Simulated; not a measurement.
# MnPt: what a guessed cell relaxes into, part 2 of 3

The task: take a trial cell of MnPt to zero force and stress.

DFT PBE, scalar-relativistic, plane waves, PAW.

## Step 4: Full relaxation

The end of the coarse run is made exact in the group found at a tolerance of 0.06 Å and reduced to its primitive cell.

Input file input.yaml:

```yaml
crystal:
  lattice:
    - [0.0, 2.8573288103, 2.8573288103]
    - [2.8573288103, 0.0, 2.8573288103]
    - [2.8573288103, 2.8573288103, 0.0]
  atoms:
    - { symbol: Mn, position: [0.0, 0.0, 0.0], spin: 4.13 }
    - { symbol: Pt, position: [0.75, 0.75, 0.75], spin: 0.28 }
basis:
  ecutwfc: 420
kpoints:
  mp_grid: { grid: [16, 16, 16] }
hamiltonian:
  xc: pbe
scf:
  occupations: { method: gaussian, width: 0.1 }
output:
  forces: true
  stress: true
  eigenvalues: true
  populations: true
magnetization:
  spin_polarized: true
relax:
  adjacent_minimum: "off"
  f_tol: 0.01
  max_steps: 80
  cell: { stress_tol: 0.05 }
```

Command:

```
dft run input.yaml --threads 1 --pin off --max-ram 2560MiB --backend cpu --events-out ev --progress --plain --runs-dir out
```

Log:

```text
Warning: RAYON_NUM_THREADS=1 ignored (pool sized by the plan → 1); use --threads N
Engine: dft, x86_64-unknown-linux-gnu
Pseudopotentials: kind: paw
Pseudopotential: Mn, paw, valence charge 15, recommended cutoff 420 eV (normal), Mn.paw
Pseudopotential: Pt, paw, valence charge 18, recommended cutoff 420 eV (normal), Pt.paw
Functional definition: PBE
  parameter kappa = 0.804
  parameter beta = 0.06672455060314922
  exchange = pbe_x(kappa = kappa, mu = beta*pi^2/3)
  correlation = pbe_c(beta = beta)
Crystal: 2 atoms, lattice volume = 46.656 Å³
Basis set: ecut = 420 eV, 941 PW (Γ), exchange–correlation on 60×60×60 points (8 copies of the dense FFT grid, shifted against one another)
Bands: 23, of which v1, the nominal top of the filled ones, is band 17 counted from 1 (16 counted from 0)
Symmetry: 24 space group operations
Space group: F-43m (ITA 216), of the structure as read, at distance tolerance 3.6e-5 Å
Magnetic group: BNS 216.74 (UNI 1576), of the structure as read, at distance tolerance 3.6e-5 Å
k-points: 145 of 4096 (time reversal used)
Non-local potential: Mn, projectors of the file, l = 0: 3, l = 1: 2, l = 2: 3, l = 3: 1
Non-local potential: Pt, projectors of the file, l = 0: 3, l = 1: 2, l = 2: 2, l = 3: 1
PAW form: soft (Blöchl's): semilocal exchange-correlation on the pseudo side does not see the compensation charge
PAW one-centre angular grid: Mn, 590 points (default); XC on 64 Gauss nodes
PAW one-centre angular grid: Pt, 590 points (default); XC on 64 Gauss nodes
Initial density: superposition of atomic densities (chi_scale 0.1, normalization cell)
Starting moments: Σ|m| = 4.41 μB on 2 of 2 sites
Initial wavefunctions: pseudopotential atomic-orbital guess
Functional: x = pbe(κ = 0.804, μ = 0.2195149727645171), c = pbe(β = 0.06672455060314922)
iter 1 solved again at ethr=2.12e-3 eV; its pass at ethr=3.10e-3 eV (dr2=7.00e-1 eV) is discarded
SCF iter   1: F=—  HF=-16420.111182 eV  |F-HF|=—  |Δ(HF+E_count)|=         —  Δρ=2.29e-2 (↑2.27e-2 ↓2.29e-2)  dr2=7.08e-1  dr2_m=3.79e-2  M=4.404 μB ∫|m|=4.404 μB  β_m=0.30  ethr=2.12e-3  ⟨swp⟩=1.0  Hψ=34111  notcnv=0
Mixer restart at iter 1: flushing history
preconditioner: auto → Kerker (q_TF=auto, 2.575 Å⁻¹)  [metal: Δε(μ)=0.008 eV  Ē_g=6.895 eV  σ=0.100 eV  W_gap=0.05  n_scr=14 (ndim 8)  ℏωp=22.4 eV  f_vac=0.018  D(μ)=2.09/eV (n_scr^D=14)]
spin=Collinear: Kerker preconditioning applied to the charge; magnetization (m = ρ↑ − ρ↓) channel mixes plain (no charge-response kernel on spin).
SCF iter   2: F=—  HF=-16420.183359 eV  |F-HF|=—  |Δ(HF+E_count)|=   7.22e-2  Δρ=1.62e-2 (↑1.59e-2 ↓1.62e-2)  dr2=3.34e-1  dr2_m=2.14e-2  M=4.437 μB ∫|m|=4.437 μB  β_m=0.61  ethr=2.12e-3  ⟨swp⟩=2.0  Hψ=8478  notcnv=0
SCF iter   3: F=—  HF=-16420.395002 eV  |F-HF|=—  |Δ(HF+E_count)|=   2.12e-1  Δρ=4.30e-3 (↑4.30e-3 ↓3.87e-3)  dr2=3.78e-2  dr2_m=9.67e-4  M=4.502 μB ∫|m|=4.503 μB  β_m=0.80  ethr=1.01e-3  ⟨swp⟩=2.5  Hψ=12494  notcnv=0  defer=257
SCF iter   4: F=—  HF=-16420.396086 eV  |F-HF|=—  |Δ(HF+E_count)|=         —  Δρ=2.32e-3 (↑2.32e-3 ↓1.62e-3)  dr2=9.78e-3  dr2_m=3.52e-4  M=4.523 μB ∫|m|=4.524 μB  β_m=0.80  ethr=1.15e-4  ⟨swp⟩=2.2  Hψ=11279  notcnv=0  defer=317
Mixer restart at iter 4: flushing history
SCF iter   5: F=—  HF=-16420.395283 eV  |F-HF|=—  |Δ(HF+E_count)|=   8.04e-4  Δρ=2.56e-3 (↑2.56e-3 ↓9.70e-4)  dr2=3.50e-3  dr2_m=4.44e-4  M=4.511 μB ∫|m|=4.512 μB  β_m=0.70  ethr=2.96e-5  ⟨swp⟩=2.1  Hψ=11393  notcnv=0  defer=320
SCF iter   6: F=—  HF=-16420.394725 eV  |F-HF|=—  |Δ(HF+E_count)|=   5.58e-4  Δρ=6.07e-4 (↑6.07e-4 ↓5.64e-4)  dr2=1.30e-3  dr2_m=1.63e-5  M=4.521 μB ∫|m|=4.521 μB  β_m=0.85  ethr=1.06e-5  ⟨swp⟩=2.0  Hψ=11038  notcnv=0  defer=317
SCF iter   7: F=—  HF=-16420.394745 eV  |F-HF|=—  |Δ(HF+E_count)|=   2.02e-5  Δρ=3.28e-4 (↑3.28e-4 ↓2.68e-4)  dr2=1.82e-4  dr2_m=2.56e-6  M=4.519 μB ∫|m|=4.519 μB  β_m=0.84  ethr=3.94e-6  ⟨swp⟩=2.3  Hψ=8814  notcnv=0  defer=317
SCF iter   8: F=—  HF=-16420.394803 eV  |F-HF|=—  |Δ(HF+E_count)|=   5.87e-5  Δρ=9.54e-5 (↑8.76e-5 ↓9.54e-5)  dr2=1.69e-5  dr2_m=1.71e-7  M=4.519 μB ∫|m|=4.520 μB  β_m=0.92  ethr=5.51e-7  ⟨swp⟩=2.6  Hψ=10589  notcnv=0  defer=318
SCF iter   9: F=—  HF=-16420.394826 eV  |F-HF|=—  |Δ(HF+E_count)|=   2.28e-5  Δρ=4.89e-5 (↑2.59e-5 ↓4.89e-5)  dr2=2.77e-6  dr2_m=1.28e-7  M=4.519 μB ∫|m|=4.520 μB  β_m=0.96  ethr=5.13e-8  ⟨swp⟩=2.0  Hψ=8928  notcnv=0  defer=318
SCF iter  10: F=—  HF=-16420.394829 eV  |F-HF|=—  |Δ(HF+E_count)|=   3.01e-6  Δρ=2.64e-5 (↑2.64e-5 ↓1.38e-5)  dr2=5.88e-7  dr2_m=2.85e-8  M=4.519 μB ∫|m|=4.519 μB  β_m=0.98  ethr=8.41e-9  ⟨swp⟩=2.0  Hψ=9183  notcnv=0  defer=318
SCF iter  11: F=—  HF=-16420.394829 eV  |F-HF|=—  |Δ(HF+E_count)|=   9.58e-8  Δρ=6.45e-6 (↑3.73e-6 ↓6.45e-6)  dr2=6.26e-8  dr2_m=1.12e-9  M=4.519 μB ∫|m|=4.519 μB  β_m=0.99  ethr=1.78e-9  ⟨swp⟩=2.1  Hψ=8638  notcnv=0  defer=318
SCF iter  12: F=-16420.394829 eV  HF=-16420.394829 eV  |F-HF|=2.62e-9  |Δ(HF+E_count)|=   2.04e-8  Δρ=3.13e-6 (↑3.13e-6 ↓1.41e-6)  dr2=9.05e-9  dr2_m=4.80e-10  M=4.519 μB ∫|m|=4.519 μB  ethr=1.90e-10  ⟨swp⟩=4.4  Hψ=24585  notcnv=0
SCF 1 converged in 12 iterations: F = -16420.394829 eV  dr2 = 9.05e-9
relax step   1: F+E_penalty+E_count = -16420.39482938 eV  Δ(F+E_penalty+E_count) = +0.000e0 eV  max|allowed force component| = 5.551e-17 eV/Å  Δτ_max = 0.0000 Å  P = +0.740 GPa  Ω = 46.656 Å³  (12 SCF iters, dr2 threshold 1.00e-7 eV, accepted)
Crystal: 2 atoms, lattice volume = 47.108 Å³
Initial density: handed on by an earlier stage of this run
Starting moments: Σ|m| = 4.41 μB on 2 of 2 sites; this step starts from the density that it was given
Initial wavefunctions: those handed on with the density
iter 1 solved again at ethr=9.52e-7 eV; its pass at ethr=3.10e-3 eV (dr2=3.14e-4 eV) is discarded
SCF iter   1: F=—  HF=-16420.395919 eV  |F-HF|=—  |Δ(HF+E_count)|=         —  Δρ=1.29e-3 (↑1.29e-3 ↓7.32e-4)  dr2=3.35e-4  dr2_m=3.87e-4  M=4.545 μB ∫|m|=4.545 μB  β_m=0.65  ethr=9.52e-7  ⟨swp⟩=2.0  Hψ=32774  notcnv=0
preconditioner: auto → none  [metal: Δε(μ)=0.017 eV  Ē_g=6.921 eV  σ=0.100 eV  W_gap=0.10  n_scr=0 (ndim 8)  ℏωp=22.3 eV  f_vac=0.046  D(μ)=1.51/eV (n_scr^D=14)]
SCF iter   2: F=—  HF=-16420.395835 eV  |F-HF|=—  |Δ(HF+E_count)|=   8.44e-5  Δρ=4.43e-4 (↑2.71e-4 ↓4.43e-4)  dr2=1.62e-4  dr2_m=1.18e-5  M=4.543 μB ∫|m|=4.543 μB  β_m=0.45  ethr=9.52e-7  ⟨swp⟩=2.4  Hψ=11453  notcnv=0
SCF iter   3: F=—  HF=-16420.395868 eV  |F-HF|=—  |Δ(HF+E_count)|=   3.28e-5  Δρ=3.75e-4 (↑3.75e-4 ↓2.66e-4)  dr2=7.04e-6  dr2_m=4.22e-5  M=4.545 μB ∫|m|=4.546 μB  β_m=0.56  ethr=4.92e-7  ⟨swp⟩=2.0  Hψ=10084  notcnv=0
SCF iter   4: F=—  HF=-16420.395898 eV  |F-HF|=—  |Δ(HF+E_count)|=   3.05e-5  Δρ=1.69e-4 (↑6.13e-5 ↓1.69e-4)  dr2=2.37e-5  dr2_m=3.01e-6  M=4.545 μB ∫|m|=4.545 μB  β_m=0.46  ethr=2.13e-8  ⟨swp⟩=2.0  Hψ=11311  notcnv=0
SCF iter   5: F=—  HF=-16420.395916 eV  |F-HF|=—  |Δ(HF+E_count)|=   1.77e-5  Δρ=7.07e-5 (↑2.40e-5 ↓7.07e-5)  dr2=2.76e-6  dr2_m=6.85e-7  M=4.545 μB ∫|m|=4.546 μB  β_m=0.73  ethr=2.13e-8  ⟨swp⟩=2.0  Hψ=10072  notcnv=0
SCF iter   6: F=—  HF=-16420.395929 eV  |F-HF|=—  |Δ(HF+E_count)|=   1.33e-5  Δρ=1.43e-5 (↑4.42e-6 ↓1.43e-5)  dr2=1.19e-7  dr2_m=3.05e-8  M=4.546 μB ∫|m|=4.546 μB  β_m=0.84  ethr=8.36e-9  ⟨swp⟩=2.0  Hψ=10686  notcnv=0
SCF iter   7: F=-16420.395930 eV  HF=-16420.395930 eV  |F-HF|=3.48e-8  |Δ(HF+E_count)|=   2.82e-7  Δρ=6.37e-6 (↑6.37e-6 ↓5.06e-6)  dr2=4.42e-8  dr2_m=7.75e-9  M=4.546 μB ∫|m|=4.546 μB  ethr=3.60e-10  ⟨swp⟩=2.4  Hψ=22740  notcnv=0
SCF 2 converged in 7 iterations: F = -16420.395930 eV  dr2 = 4.42e-8
relax step   2: F+E_penalty+E_count = -16420.39592964 eV  Δ(F+E_penalty+E_count) = -1.100e-3 eV  max|allowed force component| = 6.765e-17 eV/Å  Δτ_max = 0.0000 Å  P = +0.144 GPa  Ω = 47.108 Å³  energy of the carried Pulay correction = -1.363e-4 eV  (7 SCF iters, dr2 threshold 2.00e-7 eV, accepted)
Crystal: 2 atoms, lattice volume = 47.218 Å³
iter 1 solved again at ethr=5.68e-8 eV; its pass at ethr=3.10e-3 eV (dr2=1.87e-5 eV) is discarded
SCF iter   1: F=—  HF=-16420.395947 eV  |F-HF|=—  |Δ(HF+E_count)|=         —  Δρ=3.08e-4 (↑3.08e-4 ↓1.76e-4)  dr2=1.99e-5  dr2_m=2.21e-5  M=4.552 μB ∫|m|=4.553 μB  β_m=0.65  ethr=5.68e-8  ⟨swp⟩=2.0  Hψ=32044  notcnv=0
preconditioner: auto → none  [metal: Δε(μ)=0.014 eV  Ē_g=6.910 eV  σ=0.100 eV  W_gap=0.08  n_scr=0 (ndim 8)  ℏωp=22.3 eV  f_vac=0.046  D(μ)=1.49/eV (n_scr^D=14)]
SCF iter   2: F=—  HF=-16420.395942 eV  |F-HF|=—  |Δ(HF+E_count)|=   4.98e-6  Δρ=1.04e-4 (↑6.54e-5 ↓1.04e-4)  dr2=9.14e-6  dr2_m=6.55e-7  M=4.552 μB ∫|m|=4.552 μB  β_m=0.45  ethr=5.68e-8  ⟨swp⟩=2.3  Hψ=11433  notcnv=0
SCF iter   3: F=—  HF=-16420.395943 eV  |F-HF|=—  |Δ(HF+E_count)|=   1.51e-6  Δρ=8.56e-5 (↑8.56e-5 ↓6.44e-5)  dr2=3.64e-7  dr2_m=2.32e-6  M=4.552 μB ∫|m|=4.553 μB  β_m=0.57  ethr=2.77e-8  ⟨swp⟩=2.0  Hψ=10032  notcnv=0
SCF iter   4: F=—  HF=-16420.395945 eV  |F-HF|=—  |Δ(HF+E_count)|=   1.86e-6  Δρ=3.96e-5 (↑1.27e-5 ↓3.96e-5)  dr2=1.17e-6  dr2_m=1.72e-7  M=4.552 μB ∫|m|=4.553 μB  β_m=0.47  ethr=1.10e-9  ⟨swp⟩=2.0  Hψ=11183  notcnv=0
SCF iter   5: F=—  HF=-16420.395946 eV  |F-HF|=—  |Δ(HF+E_count)|=   1.02e-6  Δρ=1.66e-5 (↑6.03e-6 ↓1.66e-5)  dr2=1.29e-7  dr2_m=4.37e-8  M=4.552 μB ∫|m|=4.553 μB  β_m=0.73  ethr=1.10e-9  ⟨swp⟩=2.0  Hψ=10045  notcnv=0
SCF iter   6: F=—  HF=-16420.395947 eV  |F-HF|=—  |Δ(HF+E_count)|=   7.18e-7  Δρ=3.03e-6 (↑1.05e-6 ↓3.03e-6)  dr2=4.59e-9  dr2_m=1.54e-9  M=4.552 μB ∫|m|=4.553 μB  β_m=0.85  ethr=3.91e-10  ⟨swp⟩=2.0  Hψ=10825  notcnv=0
SCF iter   7: F=-16420.395947 eV  HF=-16420.395947 eV  |F-HF|=1.50e-9  |Δ(HF+E_count)|=   1.34e-8  Δρ=1.18e-6 (↑1.08e-6 ↓1.18e-6)  dr2=1.84e-9  dr2_m=3.06e-10  M=4.552 μB ∫|m|=4.553 μB  ethr=1.39e-11  ⟨swp⟩=2.0  Hψ=21418  notcnv=0
SCF 3 converged in 7 iterations: F = -16420.395947 eV  dr2 = 1.84e-9
relax step   3: F+E_penalty+E_count = -16420.39594669 eV  Δ(F+E_penalty+E_count) = -1.705e-5 eV  max|allowed force component| = 2.313e-17 eV/Å  Δτ_max = 0.0000 Å  P = +0.003 GPa  Ω = 47.218 Å³  energy of the carried Pulay correction = -1.693e-4 eV  (7 SCF iters, dr2 threshold 5.17e-8 eV, accepted)
Initial wavefunctions: pseudopotential atomic-orbital guess (no wavefunctions were taken with the density)
iter 1 solved again at ethr=7.78e-8 eV; its pass at ethr=3.10e-3 eV (dr2=2.57e-5 eV) is discarded
SCF iter   1: F=—  HF=-16420.396111 eV  |F-HF|=—  |Δ(HF+E_count)|=         —  Δρ=1.65e-5 (↑1.22e-5 ↓1.65e-5)  dr2=1.61e-7  dr2_m=1.26e-8  M=4.552 μB ∫|m|=4.553 μB  β_m=0.65  ethr=7.78e-8  ⟨swp⟩=3.0  Hψ=45775  notcnv=0
SCF iter   2: F=—  HF=-16420.396112 eV  |F-HF|=—  |Δ(HF+E_count)|=   1.76e-6  Δρ=9.08e-6 (↑9.08e-6 ↓7.44e-6)  dr2=1.11e-7  dr2_m=3.61e-9  M=4.552 μB ∫|m|=4.553 μB  β_m=0.39  ethr=4.87e-10  ⟨swp⟩=2.0  Hψ=11473  notcnv=0
SCF iter   3: F=—  HF=-16420.396112 eV  |F-HF|=—  |Δ(HF+E_count)|=   2.24e-8  Δρ=5.13e-6 (↑4.25e-6 ↓5.13e-6)  dr2=6.92e-9  dr2_m=2.26e-9  M=4.552 μB ∫|m|=4.553 μB  β_m=0.53  ethr=3.35e-10  ⟨swp⟩=2.0  Hψ=9131  notcnv=0
SCF iter   4: F=—  HF=-16420.396112 eV  |F-HF|=—  |Δ(HF+E_count)|=   3.06e-8  Δρ=2.55e-6 (↑8.91e-7 ↓2.55e-6)  dr2=2.87e-9  dr2_m=8.44e-10  M=4.552 μB ∫|m|=4.553 μB  β_m=0.62  ethr=2.10e-11  ⟨swp⟩=2.0  Hψ=9150  notcnv=0
SCF iter   5: F=—  HF=-16420.396112 eV  |F-HF|=—  |Δ(HF+E_count)|=   1.11e-8  Δρ=2.52e-6 (↑2.52e-6 ↓1.86e-6)  dr2=1.28e-9  dr2_m=1.82e-9  M=4.552 μB ∫|m|=4.553 μB  β_m=0.81  ethr=8.70e-12  ⟨swp⟩=2.0  Hψ=10799  notcnv=0
SCF iter   6: F=—  HF=-16420.396112 eV  |F-HF|=—  |Δ(HF+E_count)|=   7.41e-9  Δρ=5.86e-7 (↑4.04e-7 ↓5.86e-7)  dr2=4.19e-10  dr2_m=3.16e-11  M=4.552 μB ∫|m|=4.553 μB  β_m=0.77  ethr=3.88e-12  ⟨swp⟩=3.1  Hψ=13939  notcnv=0
SCF iter   7: F=—  HF=-16420.396112 eV  |F-HF|=—  |Δ(HF+E_count)|=  2.55e-10  Δρ=8.85e-8 (↑8.85e-8 ↓3.62e-8)  dr2=2.47e-12  dr2_m=1.27e-12  M=4.552 μB ∫|m|=4.553 μB  β_m=0.89  ethr=1.27e-12  ⟨swp⟩=3.0  Hψ=11443  notcnv=0
SCF iter   8: F=-16420.396112 eV  HF=-16420.396112 eV  |F-HF|=1.09e-11  |Δ(HF+E_count)|=  1.09e-11  Δρ=7.15e-8 (↑2.17e-8 ↓7.15e-8)  dr2=5.83e-12  dr2_m=2.96e-13  M=4.552 μB ∫|m|=4.553 μB  ethr=1.00e-12  ⟨swp⟩=3.1  Hψ=24126  notcnv=0
SCF 4 converged in 8 iterations: F = -16420.396112 eV  dr2 = 5.83e-12
relax step   4: F+E_penalty+E_count = -16420.39611238 eV  Δ(F+E_penalty+E_count) = -1.657e-4 eV  max|allowed force component| = 2.833e-17 eV/Å  Δτ_max = 0.0000 Å  P = +0.000 GPa  Ω = 47.218 Å³  stress off target by 1.53e-4 GPa  SCF on the basis re-selected at this cell (its energy is not comparable with the rows above)  (8 SCF iters)
basis re-selected at this cell: Δ(F+E_penalty+E_count) = -1.657e-4 eV, ΔP = -0.003 GPa vs the last step (what re-selecting the basis moved, of the pressure what is left beyond the Pulay correction that the steps carried, after the strain that the cell walked since its last selection, with what the two solves' SCF thresholds leave and, on support functions, any second-order correction that the steps lacked; it is no measure of the basis error at this ecutwfc). This SCF's stress stands 1.53e-4 GPa from its target on what of the cell is left free (relax.cell.stress_tol is 5.00e-2 GPa) and its largest allowed force component is 2.83e-17 eV/Å (relax.f_tol is 1.00e-2 eV/Å): within both
SCF converged after 8 iterations
Magnetization: 4.5524 μB (18.7762 up, 14.2238 down)
Absolute magnetization: 4.5533 μB (∫|ρ↑−ρ↓|, with the PAW one-centre terms)
Spin contamination: 0.0850 ħ² per cell (⟨S²⟩ above its minimum at these occupations)
Per-site moments (μB) at R_I (Å): [(3.815234079078389, 1.0248188693694824), (0.2779925133115731, 1.0248188693694824)]
Free energy (F): -16420.396112 eV
Harris-Foulkes:  -16420.396112 eV  (|F-HF|=1.09e-11)
Internal energy: -16420.388652 eV  (E = F + TS)
E sigma→0 (E₀):  -16420.392382 eV
Entropy (-TS):   -0.007461 eV (-3.730 meV/atom)
Fermi energy:    10.219591 eV
--- Per-component energies (eV) ---
  E_band       = -656.449976
  E_kinetic    = 938.559183
  E_local      = -4945.928528  (includes V_loc(G=0)·N_el)
  E_nonlocal   = 450.611346
  E_hartree    = 1969.977100
  E_xc         = -371.906811
  E_vxc        = -443.289333  (∫ρ·V_xc dr)
  E_paw        = -10759.660974  (= ΣΔE_a)
  E_vpaw       = -596.357087  (= ΣTr[D̂ρ^β])
  E_aug_tail   = 0.000195  (compensation charges beyond the density's cutoff)
  E_ewald      = -3702.040163
  E_smearing   = -0.007461  (= −TS)
  E_closure    = 0.000000  (closes the sum)
  Σ components = -16420.396112   (vs F -16420.396112, Δ=0.00e0)
--- Forces (eV/Å), atoms counted from 1 ---
  atom   1  Mn    -0.00000000    -0.00000000     0.00000000
  atom   2  Pt     0.00000000    -0.00000000    -0.00000000
  max |Σ_I F_I| component: 4.51e-17 eV/Å
--- Stress (GPa, compression-positive) ---
        0.000153       0.000000       0.000000
        0.000000       0.000153      -0.000000
        0.000000       0.000000       0.000153
  P = ⅓ Tr σ = 0.0002 GPa (0.002 kbar)
--- Band table (eV; the first three rows and the last of 290) ---
  k-point 0 ↑: bands = ["-87.4064", "-70.8888", "-41.6920", "-41.6920", "-41.6920", "-39.6244", "-39.6244", "-39.6244", "3.8766", "6.6210", "6.6210", "6.7503", "6.7503", "6.7503", "8.5236", "8.5236", "8.5236", "9.7163", "9.7163", "20.2352", "20.2352", "20.2352", "21.0667"]
  k-point 1 ↑: bands = ["-87.4064", "-70.8888", "-41.6921", "-41.6921", "-41.6919", "-39.6246", "-39.6243", "-39.6243", "3.9345", "6.5714", "6.5714", "6.7495", "6.8167", "6.8167", "8.4993", "8.5179", "8.5179", "9.7169", "9.7169", "19.0594", "19.9740", "19.9740", "20.9097"]
  k-point 2 ↑: bands = ["-87.4064", "-70.8888", "-41.6926", "-41.6926", "-41.6920", "-39.6249", "-39.6238", "-39.6238", "4.1050", "6.5102", "6.5102", "6.7487", "6.9224", "6.9224", "8.4326", "8.5070", "8.5070", "9.7172", "9.7172", "17.4982", "19.4756", "19.4756", "20.6397"]
  k-point 144 ↓: bands = ["-87.2265", "-66.6264", "-41.4802", "-41.4793", "-41.4732", "-35.4584", "-35.4499", "-35.4491", "7.1828", "7.2234", "7.3417", "8.0030", "8.0900", "8.3880", "10.6619", "11.1321", "12.6148", "12.7686", "12.9412", "13.1823", "13.5759", "13.8293", "22.4015"]
--- Relaxed structure (3 steps of the walk, 3 accepted, 1 SCFs on fresh bases) ---
  F+E_penalty+E_count = -16420.39611238 eV   max|allowed force component| = 2.833e-17 eV/Å   (the final SCF, on the basis selected at the relaxed cell)
  cell:  # Å, volume = 47.2180 Å³
    - [-1.3247967285528534e-33, 2.868748848974926, 2.868748848974926]
    - [2.868748848974926, 2.420301715625405e-33, 2.868748848974926]
    - [2.868748848974926, 2.868748848974926, -1.3502735887173315e-33]
  atoms:
    - { symbol: Mn, position: [3.828288922010132e-34, -2.0414030336074206e-34, -3.0980880088711063e-34] }
    - { symbol: Pt, position: [0.75, 0.75, 0.75] }
--- Löwdin populations: 2 sites ---
  site symbol       q [e]    m [muB]
     0     Mn     14.3373     4.2086
     1     Pt     18.4562     0.2828
  spilling = 0.006259 (of n_electrons = 33.000000)
```

It took 5.9 min on 1 thread of Intel Xeon at 2.50GHz (Skylake/Cascade Lake), shared host; peak memory 0.62 GiB.

Step by step:

| step | E - E(step 1) (eV/cell) | largest force component (eV/Å) | pressure (GPa) | volume (Å³) |
| --- | --- | --- | --- | --- |
| 1 | 0.0000 | 0.0000 | 0.74 | 46.66 |
| 2 | -0.0011 | 0.0000 | 0.14 | 47.11 |
| 3 | -0.0011 | 0.0000 | 0.00 | 47.22 |
| 4 | -0.0013 | 0.0000 | 0.00 | 47.22 |

Step 1 is the start. Step 4 repeats the geometry before it on a plane-wave basis chosen anew for that cell, so its energy need not be comparable with the rows above.

Lengths and angles in the start's conventional setting:

|  | before | after | change |
| --- | --- | --- | --- |
| a (Å) | 5.715 | 5.737 | +0.4 % |
| b (Å) | 5.715 | 5.737 | +0.4 % |
| c (Å) | 5.715 | 5.737 | +0.4 % |
| volume (Å³/atom) | 23.33 | 23.61 | +1.2 % |
| shortest distance (Å) | 2.475 | 2.484 | +0.4 % |
| space group (0.01 Å) | F-43m | F-43m | same |

The run keeps the 24 symmetry operations of the start, so it could not have lowered the symmetry.

Site by site:

```csv
atom,moment in the atom's sphere (μB),Löwdin electrons
Mn1,3.82,14.34
Pt2,0.28,18.46
```

The Löwdin counts miss 0.21 of the 33 electrons, which the atomic orbitals do not span, so they are no charges.

(Part 2 of 3 ends here.)
